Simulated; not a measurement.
# BN: one atom moved over a plane

The task, for BN: map the energy of atom 1 (B) over a plane.

Computed with an electronic-structure code (DFT r2SCAN, scalar-relativistic, plane waves, PAW, unless a step's input says otherwise).

**What is known from experiment.**

Q: Is the gap direct or indirect, and at what energy does it appear?

A: In bulk crystals it is indirect. Photoluminescence at 8 K from crystals grown at high pressure and temperature shows phonon-assisted lines at 5.76, 5.79, 5.86 and 5.89 eV, which the authors take as proof of an indirect gap [3]. Reflectance of a bulk crystal at 10 K has a maximum at 6.1 eV, assigned to direct excitons [6]. A film laid down on sapphire by pulsed laser deposition absorbs most strongly near 214 nm at room temperature, and a Tauc plot was read as a direct gap of about 5.95 eV [8]. That reading is doubtful as a band gap, since the Tauc construction assumes band-to-band absorption without excitonic effects and the edge here is strongly excitonic. An exciton lies below the quasiparticle gap of its own kind, direct or indirect, by its binding energy, some tenths of an eV, and the phonon-assisted lines lie lower still by the energy of the emitted phonon.

Q: How wide are the valence bands?

A: Angle-resolved photoemission at 25 K, on a bulk-like flake exfoliated onto Nb-doped TiO₂, gives 6.8 eV for the π band and 19.4 eV for the π and σ bands together [5].

Q: What are the zone-centre phonon frequencies?

A: The high-frequency in-plane E₂g Raman mode lies at 1366.6 ± 0.2 cm⁻¹ as a mean over six bulk crystals [1], and at 1365.46 ± 0.04 cm⁻¹ in a floating-zone crystal of natural isotopic composition at 295 K [2]. The difference of 1.1 cm⁻¹ exceeds both stated errors and may come from spectrometer calibration. The interlayer shear mode of the same floating-zone crystal is at 51.78 ± 0.09 cm⁻¹ [2]. The infrared-active in-plane E₁u TO mode, fitted to room-temperature reflectance of three epitaxial films on sapphire between 8 and 60 nm thick, falls between 1367.15 and 1368.66 cm⁻¹ [7]; strain may contribute to this spread.

Q: How strongly do the layers bind?

A: Force microscopy on small mesas in ambient air at room temperature gives a cohesion energy of 0.326 ± 0.026 J/m² when the layers are pulled apart and 0.372 ± 0.015 J/m² when they are sheared [4]. The authors suggest that a little friction raises the shear result [4]. The first value is therefore the better one to set beside a calculated interlayer binding energy.

Q: What does pressure do?

A: Earlier work quoted in [3] found that the absorption edge moves down by 36 ± 1 meV/GPa up to 2.3 GPa. Other earlier measurements, also quoted there, show the high- and low-frequency E₂g modes rising by about 4 and 5 cm⁻¹/GPa between 0 and 11 GPa, and place the change to wurtzite BN near 13 GPa [3]. That pressure probably marks a kinetic onset on compression, so it is not a test of the enthalpy crossing between the two phases.

Sources

[1] "Raman Signature and Phonon Dispersion of Atomically Thin Boron Nitride" (2020, arXiv:2008.01656)
[2] "Growth of hexagonal BN crystals by traveling-solvent floating zone" (2024, arXiv:2412.17195)
[3] "Spontaneous emission of color centers at 4eV in hexagonal boron nitride under hydrostatic pressure" (2019, arXiv:1905.07985)
[4] "Direct measurements of interfacial adhesion in 2D materials and van der Waals heterostructures in ambient air" (2020, doi:10.1038/s41467-020-19411-7)
[5] "Electronic Structure of Exfoliated and Epitaxial Hexagonal Boron Nitride" (2018, arXiv:1807.11252)
[6] "Direct band-gap crossover in epitaxial monolayer boron nitride" (2019, doi:10.1038/s41467-019-10610-5)
[7] "Temperature induced giant shift of phonon energy in epitaxial boron nitride layers" (2022, arXiv:2204.12905)
[8] "Unidirectional domain growth of hexagonal boron nitride thin films" (2022, arXiv:2208.09469)

This is context; the session makes no direct comparison.

### Step 1. Starting point

The structure is hexagonal, space group P6_3/mmc (No. 194). The conventional cell has a = 2.504 Å, b = 2.504 Å, c = 6.661 Å, α = 90.00°, β = 90.00°, γ = 120.00°. B (site symmetry -6m2) is surrounded by 3 N at 1.45 Å. N (site symmetry -6m2) has 3 B at 1.45 Å as nearest neighbours.

As a file:

```xyz
4
Lattice="2.5040 0.0000 0.0000 -1.2520 2.1685 0.0000 0.0000 0.0000 6.6612" Properties=species:S:1:pos:R:3 pbc="T T T"
B     0.0000    1.4457    1.6653
B     1.2520    0.7228    4.9959
N     0.0000    1.4457    4.9959
N     1.2520    0.7228    1.6653
```

No relaxation comes first: the listed cell is the starting point.

### Step 2. The reference cell

The reference gives a free energy of -1088.2459 eV, pressure -0.61 GPa, largest force 0.000 eV/Å and gap on the mesh 4.84 eV. It was computed beforehand with the settings of the runs below.

### Step 3. Setting up one atom moved over a plane

Atom 1 (B) is moved by p along (1.000, 0.000, 0.000) and q along (0.000, 1.000, 0.000) (Å), all else fixed; its images in the other cells move with it. Points alike by symmetry are run once.

### Step 4. p = -0.300, q = -0.300

Input file input.yaml:

```yaml
crystal:
  lattice:
    - [2.5039917043, 0.0, 0.0]
    - [-1.2519958522, 2.1685204268, 0.0]
    - [0.0, 0.0, 6.6612]
  atoms:
    - { symbol: B, position: [0.1443530424, 0.5283234921, 0.25] }
    - { symbol: B, position: [0.6666666667, 0.3333333333, 0.75] }
    - { symbol: "N", position: [0.3333333333, 0.6666666667, 0.75] }
    - { symbol: "N", position: [0.6666666667, 0.3333333333, 0.25] }
basis:
  ecutwfc: 500
kpoints:
  mp_grid: { grid: [12, 12, 4] }
hamiltonian:
  xc: r2scan
scf:
  occupations: { method: gaussian, width: 0.05 }
output:
  forces: true
  stress: true
  eigenvalues: true
```

Run with:

```
$ dft run input.yaml --threads 1 --pin off --max-ram 2560MiB --backend cpu --events-out ev --progress --plain --runs-dir out
```

Standard output (excerpt; [...] marks lines left out):

```text
Warning: RAYON_NUM_THREADS=1 ignored (pool sized by the plan → 1); use --threads N
[...]
Pseudopotentials: kind: paw
Pseudopotential: B, paw, valence charge 3, recommended cutoff 500 eV (meta_gga), B.paw
Pseudopotential: N, paw, valence charge 5, recommended cutoff 500 eV (meta_gga), N.paw
Functional definition: r2SCAN
[...]
Crystal: 4 atoms, lattice volume = 36.170 Å³
Basis set: ecut = 500 eV, 907 PW (Γ), exchange–correlation on 80×80×200 points (64 copies of the dense FFT grid, shifted against one another)
Bands: 12, of which v1, the nominal top of the filled ones, is band 8 counted from 1 (7 counted from 0)
Symmetry: 2 space group operations
Space group: Pm (ITA 6), of the structure as read, at distance tolerance 3.3e-5 Å
k-points: 222 of 576 (time reversal used)
[...]
SCF iter   1: F=—  HF=-1082.316234 eV  |F-HF|=—  |Δ(HF+E_count)|=         —  Δρ=1.21e-2  dr2=3.91e-2  dr2_τ=1.15e0  ethr=1.77e-3  ⟨swp⟩=6.4  Hψ=17262  notcnv=0
[...]
SCF iter   7: F=-1082.402918 eV  HF=-1082.402918 eV  |F-HF|=1.23e-8  |Δ(HF+E_count)|=   1.45e-7  Δρ=8.70e-6  dr2=1.01e-8  dr2_τ=1.13e-9  ethr=6.25e-10  ⟨swp⟩=5.9  Hψ=12766  notcnv=0
[...]
SCF converged after 7 iterations
Free energy (F): -1082.402918 eV
[...]
E sigma→0 (E₀):  -1082.402918 eV
Fermi energy:    7.494868 eV
[...]
--- Forces (eV/Å), atoms counted from 1 ---
  atom   1  B     35.69834748    16.50878060     0.00000000
  atom   2  B     -0.00364020    -0.00176506     0.00000000
  atom   3  N      0.01132129     0.00148033     0.00000000
  atom   4  N    -35.70607024   -16.50854027     0.00000000
[...]
--- Stress (GPa, compression-positive) ---
      119.461547      55.750850       0.000000
       55.750804      28.066877       0.000000
        0.000000       0.000000       0.630431
  P = ⅓ Tr σ = 49.3863 GPa (493.863 kbar)
--- Band table (eV; the first three rows and the last of 222) ---
  k-point 0: bands = ["-14.4921", "-14.1184", "-2.2341", "-0.5863", "-0.1904", "2.8808", "2.8810", "5.8178", "9.9698", "14.0656", "15.2668", "16.2617"]
[...]
```

Wall time 43 s (1 thread of Intel Xeon at 2.50GHz (Skylake/Cascade Lake), shared host); peak memory 0.52 GiB.

### Step 5. p = -0.300, q = 0.000

input.yaml: that of step 4 with these lines changed.

```diff
@@ -6,3 +6,3 @@
   atoms:
-    - { symbol: B, position: [0.1443530424, 0.5283234921, 0.25] }
+    - { symbol: B, position: [0.2135246297, 0.6666666667, 0.25] }
     - { symbol: B, position: [0.6666666667, 0.3333333333, 0.75] }
```

Run with:

```
$ dft run input.yaml --threads 1 --pin off --max-ram 2560MiB --backend cpu --events-out ev --progress --plain --runs-dir out
```

Standard output (excerpt; [...] marks lines left out):

```text
[...]
SCF converged after 7 iterations
Free energy (F): -1086.301237 eV
[...]
E sigma→0 (E₀):  -1086.301237 eV
Fermi energy:    7.326642 eV
[...]
--- Forces (eV/Å), atoms counted from 1 ---
  atom   1  B     13.50289915     6.95609076     0.00000000
  atom   2  B     -0.00087707    -0.00091449     0.00000000
  atom   3  N      0.00017135     0.00801982     0.00000000
  atom   4  N    -13.50217050    -6.96317045     0.00000000
[...]
--- Stress (GPa, compression-positive) ---
       31.922719      24.173407       0.000000
       24.173530      18.928643       0.000000
        0.000000       0.000000       0.733320
  P = ⅓ Tr σ = 17.1949 GPa (171.949 kbar)
--- Band table (eV; the first three rows and the last of 222) ---
  k-point 0: bands = ["-14.4020", "-14.1176", "-2.0465", "-0.1132", "0.0581", "3.0277", "3.0278", "6.0558", "9.9891", "13.6719", "15.4299", "16.7938"]
[...]
```

Wall time 47 s (1 thread of Intel Xeon at 2.50GHz (Skylake/Cascade Lake), shared host); peak memory 0.52 GiB.

### Step 6. p = -0.300, q = 0.300

input.yaml: that of step 5 with these lines changed.

```diff
@@ -6,3 +6,3 @@
   atoms:
-    - { symbol: B, position: [0.2135246297, 0.6666666667, 0.25] }
+    - { symbol: B, position: [0.282696217, 0.8050098413, 0.25] }
     - { symbol: B, position: [0.6666666667, 0.3333333333, 0.75] }
```

Run with:

```
$ dft run input.yaml --threads 1 --pin off --max-ram 2560MiB --backend cpu --events-out ev --progress --plain --runs-dir out
```

Standard output (excerpt; [...] marks lines left out):

```text
[...]
SCF converged after 7 iterations
Free energy (F): -1085.659375 eV
[...]
E sigma→0 (E₀):  -1085.659375 eV
Fermi energy:    7.451043 eV
[...]
--- Forces (eV/Å), atoms counted from 1 ---
  atom   1  B     -0.11837825   -13.39261383     0.00000000
  atom   2  B      0.00100464     0.00066483     0.00000000
  atom   3  N     -0.01204825    -0.00231177     0.00000000
  atom   4  N      0.12939236    13.39426330     0.00000000
[...]
--- Stress (GPa, compression-positive) ---
       14.527914      10.727463       0.000000
       10.727358      55.693548       0.000000
        0.000000       0.000000       0.701154
  P = ⅓ Tr σ = 23.6409 GPa (236.409 kbar)
--- Band table (eV; the first three rows and the last of 222) ---
  k-point 0: bands = ["-14.4024", "-14.1012", "-2.0887", "-1.3234", "0.0039", "3.0064", "3.0065", "6.3795", "9.9449", "14.2946", "15.4240", "16.7734"]
[...]
```

Wall time 53 s (1 thread of Intel Xeon at 2.50GHz (Skylake/Cascade Lake), shared host); peak memory 0.53 GiB.

### Step 7. Point p = 0.000, q = -0.300

input.yaml: that of step 6 with these lines changed.

```diff
@@ -6,3 +6,3 @@
   atoms:
-    - { symbol: B, position: [0.282696217, 0.8050098413, 0.25] }
+    - { symbol: B, position: [0.264161746, 0.5283234921, 0.25] }
     - { symbol: B, position: [0.6666666667, 0.3333333333, 0.75] }
```

Run with:

```
$ dft run input.yaml --threads 1 --pin off --max-ram 2560MiB --backend cpu --events-out ev --progress --plain --runs-dir out
```

Standard output (excerpt; [...] marks lines left out):

```text
[...]
SCF converged after 7 iterations
Free energy (F): -1086.961774 eV
[...]
E sigma→0 (E₀):  -1086.961774 eV
Fermi energy:    7.476673 eV
[...]
--- Forces (eV/Å), atoms counted from 1 ---
  atom   1  B     -0.00000000     6.46554243     0.00000000
  atom   2  B     -0.00000000     0.00067905     0.00000000
  atom   3  N      0.00000000    -0.00923645     0.00000000
  atom   4  N      0.00000000    -6.45699708     0.00000000
[...]
--- Stress (GPa, compression-positive) ---
       28.218241       0.000000       0.000000
        0.000000       4.586700       0.000000
        0.000000       0.000000       0.761985
  P = ⅓ Tr σ = 11.1890 GPa (111.890 kbar)
--- Band table (eV; the first three rows and the last of 129) ---
  k-point 0: bands = ["-14.3768", "-14.0934", "-2.0120", "-0.3587", "0.1065", "3.0638", "3.0639", "6.2231", "9.9712", "13.7261", "15.4646", "16.8305"]
[...]
```

Wall time 30 s (1 thread of Intel Xeon at 2.50GHz (Skylake/Cascade Lake), shared host); peak memory 0.47 GiB.

### Step 8. Point p = 0.000, q = 0.300

input.yaml: that of step 7 with these lines changed.

```diff
@@ -6,3 +6,3 @@
   atoms:
-    - { symbol: B, position: [0.264161746, 0.5283234921, 0.25] }
+    - { symbol: B, position: [0.4025049206, 0.8050098413, 0.25] }
     - { symbol: B, position: [0.6666666667, 0.3333333333, 0.75] }
```

Run with:

```
$ dft run input.yaml --threads 1 --pin off --max-ram 2560MiB --backend cpu --events-out ev --progress --plain --runs-dir out
```

Standard output (excerpt; [...] marks lines left out):

```text
Warning: RAYON_NUM_THREADS=1 ignored (pool sized by the plan → 1); use --threads N
[...]
[... 4 set-up lines as earlier in the session ...]
[...]
Crystal: 4 atoms, lattice volume = 36.170 Å³
Basis set: ecut = 500 eV, 907 PW (Γ), exchange–correlation on 80×80×200 points (64 copies of the dense FFT grid, shifted against one another)
Bands: 12, of which v1, the nominal top of the filled ones, is band 8 counted from 1 (7 counted from 0)
Symmetry: 4 space group operations
Space group: Amm2 (ITA 38), of the structure as read, at distance tolerance 3.3e-5 Å
k-points: 129 of 576 (time reversal used)
[...]
SCF iter   1: F=—  HF=-1085.461033 eV  |F-HF|=—  |Δ(HF+E_count)|=         —  Δρ=1.05e-2  dr2=2.83e-2  dr2_τ=8.86e-1  ethr=1.77e-3  ⟨swp⟩=6.7  Hψ=9958  notcnv=0
[...]
SCF iter   7: F=-1085.570122 eV  HF=-1085.570122 eV  |F-HF|=1.59e-9  |Δ(HF+E_count)|=   1.07e-7  Δρ=6.26e-6  dr2=5.64e-9  dr2_τ=9.03e-10  ethr=6.25e-10  ⟨swp⟩=6.2  Hψ=7649  notcnv=0
[...]
SCF converged after 7 iterations
Free energy (F): -1085.570122 eV
[...]
E sigma→0 (E₀):  -1085.570122 eV
Fermi energy:    7.292453 eV
[...]
--- Forces (eV/Å), atoms counted from 1 ---
  atom   1  B      0.00000000   -21.95284598     0.00000000
  atom   2  B     -0.00000000     0.00237150     0.00000000
  atom   3  N      0.00000000    -0.00762648     0.00000000
  atom   4  N     -0.00000000    21.95807646     0.00000000
[...]
--- Stress (GPa, compression-positive) ---
       -2.592386      -0.000000       0.000000
       -0.000000      72.146079       0.000000
        0.000000       0.000000       0.708637
  P = ⅓ Tr σ = 23.4208 GPa (234.208 kbar)
--- Band table (eV; the first three rows and the last of 129) ---
  k-point 0: bands = ["-14.4270", "-14.1398", "-2.0830", "0.0077", "0.1461", "2.9932", "2.9932", "5.8768", "10.0139", "13.6159", "15.3935", "16.5199"]
[...]
```

Run time: 28 s. Hardware: 1 thread of Intel Xeon at 2.50GHz (Skylake/Cascade Lake), shared host; peak memory 0.47 GiB.

### Step 9. At p = -0.300, q = -0.150

input.yaml: that of step 8 with these lines changed.

```diff
@@ -6,3 +6,3 @@
   atoms:
-    - { symbol: B, position: [0.4025049206, 0.8050098413, 0.25] }
+    - { symbol: B, position: [0.1789388361, 0.5974950794, 0.25] }
     - { symbol: B, position: [0.6666666667, 0.3333333333, 0.75] }
```

Run with:

```
$ dft run input.yaml --threads 1 --pin off --max-ram 2560MiB --backend cpu --events-out ev --progress --plain --runs-dir out
```

Standard output (excerpt; [...] marks lines left out):

```text
[...]
SCF converged after 7 iterations
Free energy (F): -1084.724818 eV
[...]
E sigma→0 (E₀):  -1084.724818 eV
Fermi energy:    7.380327 eV
[...]
--- Forces (eV/Å), atoms counted from 1 ---
  atom   1  B     23.13608948    13.62736254     0.00000000
  atom   2  B     -0.00256137    -0.00150929     0.00000000
  atom   3  N      0.00732435     0.00527839     0.00000000
  atom   4  N    -23.14086144   -13.63113400     0.00000000
[...]
--- Stress (GPa, compression-positive) ---
       67.940796      41.712009       0.000000
       41.712157      23.032104       0.000000
        0.000000       0.000000       0.685231
  P = ⅓ Tr σ = 30.5527 GPa (305.527 kbar)
--- Band table (eV; the first three rows and the last of 222) ---
  k-point 0: bands = ["-14.4456", "-14.1471", "-2.1260", "-0.0726", "-0.0495", "2.9605", "2.9605", "5.9418", "10.0045", "13.5929", "15.3603", "16.3813"]
[...]
```

Wall time 49 s (1 thread of Intel Xeon at 2.50GHz (Skylake/Cascade Lake), shared host); peak memory 0.52 GiB.

### Step 10. p = -0.300, q = 0.150

input.yaml: that of step 9 with these lines changed.

```diff
@@ -6,3 +6,3 @@
   atoms:
-    - { symbol: B, position: [0.1789388361, 0.5974950794, 0.25] }
+    - { symbol: B, position: [0.2481104233, 0.735838254, 0.25] }
     - { symbol: B, position: [0.6666666667, 0.3333333333, 0.75] }
```

Run with:

```
$ dft run input.yaml --threads 1 --pin off --max-ram 2560MiB --backend cpu --events-out ev --progress --plain --runs-dir out
```

Standard output (excerpt; [...] marks lines left out):

```text
[...]
SCF converged after 7 iterations
Free energy (F): -1086.719624 eV
[...]
E sigma→0 (E₀):  -1086.719624 eV
Fermi energy:    7.503501 eV
[...]
--- Forces (eV/Å), atoms counted from 1 ---
  atom   1  B      6.45369311    -1.65401645     0.00000000
  atom   2  B      0.00063237    -0.00050198     0.00000000
  atom   3  N     -0.00814454     0.00619641     0.00000000
  atom   4  N     -6.44617797     1.64832415     0.00000000
[...]
--- Stress (GPa, compression-positive) ---
       15.380599      12.012535       0.000000
       12.012571      24.405563       0.000000
        0.000000       0.000000       0.747217
  P = ⅓ Tr σ = 13.5111 GPa (135.111 kbar)
--- Band table (eV; the first three rows and the last of 222) ---
  k-point 0: bands = ["-14.3803", "-14.0954", "-2.0278", "-0.6986", "0.0858", "3.0545", "3.0546", "6.3752", "9.9573", "13.7758", "15.4612", "16.8213"]
[...]
```

Wall time 66 s (1 thread of Intel Xeon at 2.50GHz (Skylake/Cascade Lake), shared host); peak memory 0.51 GiB.

### Step 11. At p = -0.150, q = -0.300

input.yaml: that of step 10 with these lines changed.

```diff
@@ -6,3 +6,3 @@
   atoms:
-    - { symbol: B, position: [0.2481104233, 0.735838254, 0.25] }
+    - { symbol: B, position: [0.2042573942, 0.5283234921, 0.25] }
     - { symbol: B, position: [0.6666666667, 0.3333333333, 0.75] }
```

Run with:

```
$ dft run input.yaml --threads 1 --pin off --max-ram 2560MiB --backend cpu --events-out ev --progress --plain --runs-dir out
```

Standard output (excerpt; [...] marks lines left out):

```text
Warning: RAYON_NUM_THREADS=1 ignored (pool sized by the plan → 1); use --threads N
[...]
[... 4 set-up lines as earlier in the session ...]
[...]
Crystal: 4 atoms, lattice volume = 36.170 Å³
Basis set: ecut = 500 eV, 907 PW (Γ), exchange–correlation on 80×80×200 points (64 copies of the dense FFT grid, shifted against one another)
Bands: 12, of which v1, the nominal top of the filled ones, is band 8 counted from 1 (7 counted from 0)
[... 2 set-up lines as earlier in the session ...]
k-points: 222 of 576 (time reversal used)
[...]
SCF iter   1: F=—  HF=-1085.855623 eV  |F-HF|=—  |Δ(HF+E_count)|=         —  Δρ=1.06e-2  dr2=2.95e-2  dr2_τ=8.38e-1  ethr=1.77e-3  ⟨swp⟩=6.6  Hψ=17198  notcnv=0
[...]
SCF iter   7: F=-1085.967992 eV  HF=-1085.967992 eV  |F-HF|=1.61e-9  |Δ(HF+E_count)|=   1.21e-7  Δρ=5.95e-6  dr2=4.93e-9  dr2_τ=8.48e-10  ethr=6.25e-10  ⟨swp⟩=6.0  Hψ=12977  notcnv=0
[...]
SCF converged after 7 iterations
Free energy (F): -1085.967992 eV
[...]
E sigma→0 (E₀):  -1085.967992 eV
Fermi energy:    7.398151 eV
[...]
--- Forces (eV/Å), atoms counted from 1 ---
  atom   1  B     13.88670674     8.32301954     0.00000000
  atom   2  B     -0.00138443    -0.00021957     0.00000000
  atom   3  N      0.00805913    -0.00493800     0.00000000
  atom   4  N    -13.89334959    -8.31786558     0.00000000
[...]
--- Stress (GPa, compression-positive) ---
       50.091434      18.516661       0.000000
       18.516663      10.021355       0.000000
        0.000000       0.000000       0.720292
  P = ⅓ Tr σ = 20.2777 GPa (202.777 kbar)
--- Band table (eV; the first three rows and the last of 222) ---
  k-point 0: bands = ["-14.4071", "-14.1188", "-2.0661", "-0.4522", "0.0322", "3.0148", "3.0150", "6.2051", "9.9716", "13.7064", "15.4215", "16.7813"]
[...]
```

Run time: 55 s. Hardware: 1 thread of Intel Xeon at 2.50GHz (Skylake/Cascade Lake), shared host; peak memory 0.52 GiB.

### Step 12. p = -0.150, q = 0.000

input.yaml: that of step 11 with these lines changed.

```diff
@@ -6,3 +6,3 @@
   atoms:
-    - { symbol: B, position: [0.2042573942, 0.5283234921, 0.25] }
+    - { symbol: B, position: [0.2734289815, 0.6666666667, 0.25] }
     - { symbol: B, position: [0.6666666667, 0.3333333333, 0.75] }
```

Run with:

```
$ dft run input.yaml --threads 1 --pin off --max-ram 2560MiB --backend cpu --events-out ev --progress --plain --runs-dir out
```

Standard output (excerpt; [...] marks lines left out):

```text
Warning: RAYON_NUM_THREADS=1 ignored (pool sized by the plan → 1); use --threads N
[...]
[... 4 set-up lines as earlier in the session ...]
[...]
Crystal: 4 atoms, lattice volume = 36.170 Å³
Basis set: ecut = 500 eV, 907 PW (Γ), exchange–correlation on 80×80×200 points (64 copies of the dense FFT grid, shifted against one another)
Bands: 12, of which v1, the nominal top of the filled ones, is band 8 counted from 1 (7 counted from 0)
[... 2 set-up lines as earlier in the session ...]
k-points: 222 of 576 (time reversal used)
[...]
SCF iter   1: F=—  HF=-1087.647903 eV  |F-HF|=—  |Δ(HF+E_count)|=         —  Δρ=9.02e-3  dr2=2.20e-2  dr2_τ=7.14e-1  ethr=1.77e-3  ⟨swp⟩=6.6  Hψ=17015  notcnv=0
[...]
SCF iter   7: F=-1087.773581 eV  HF=-1087.773581 eV  |F-HF|=2.06e-9  |Δ(HF+E_count)|=   2.47e-8  Δρ=1.25e-5  dr2=4.05e-8  dr2_τ=9.49e-10  ethr=6.25e-10  ⟨swp⟩=3.1  Hψ=11364  notcnv=0
[...]
SCF converged after 7 iterations
Free energy (F): -1087.773581 eV
[...]
E sigma→0 (E₀):  -1087.773581 eV
Fermi energy:    6.852430 eV
[...]
--- Forces (eV/Å), atoms counted from 1 ---
  atom   1  B      6.35442372     1.52248061     0.00000000
  atom   2  B     -0.00009774    -0.00019714     0.00000000
  atom   3  N     -0.00154066     0.00241570     0.00000000
  atom   4  N     -6.35284746    -1.52471632     0.00000000
[...]
--- Stress (GPa, compression-positive) ---
        6.945596       8.888672       0.000000
        8.888680       3.428609       0.000000
        0.000000       0.000000       0.808203
  P = ⅓ Tr σ = 3.7275 GPa (37.275 kbar)
--- Band table (eV; the first three rows and the last of 222) ---
  k-point 0: bands = ["-14.3615", "-14.0789", "-1.9576", "0.1788", "1.3573", "3.0911", "3.0914", "4.8630", "10.0390", "14.6994", "15.4679", "16.8564"]
[...]
```

It took 45 s on 1 thread of Intel Xeon at 2.50GHz (Skylake/Cascade Lake), shared host; peak memory 0.53 GiB.

(Part 1 of 2 ends here.)
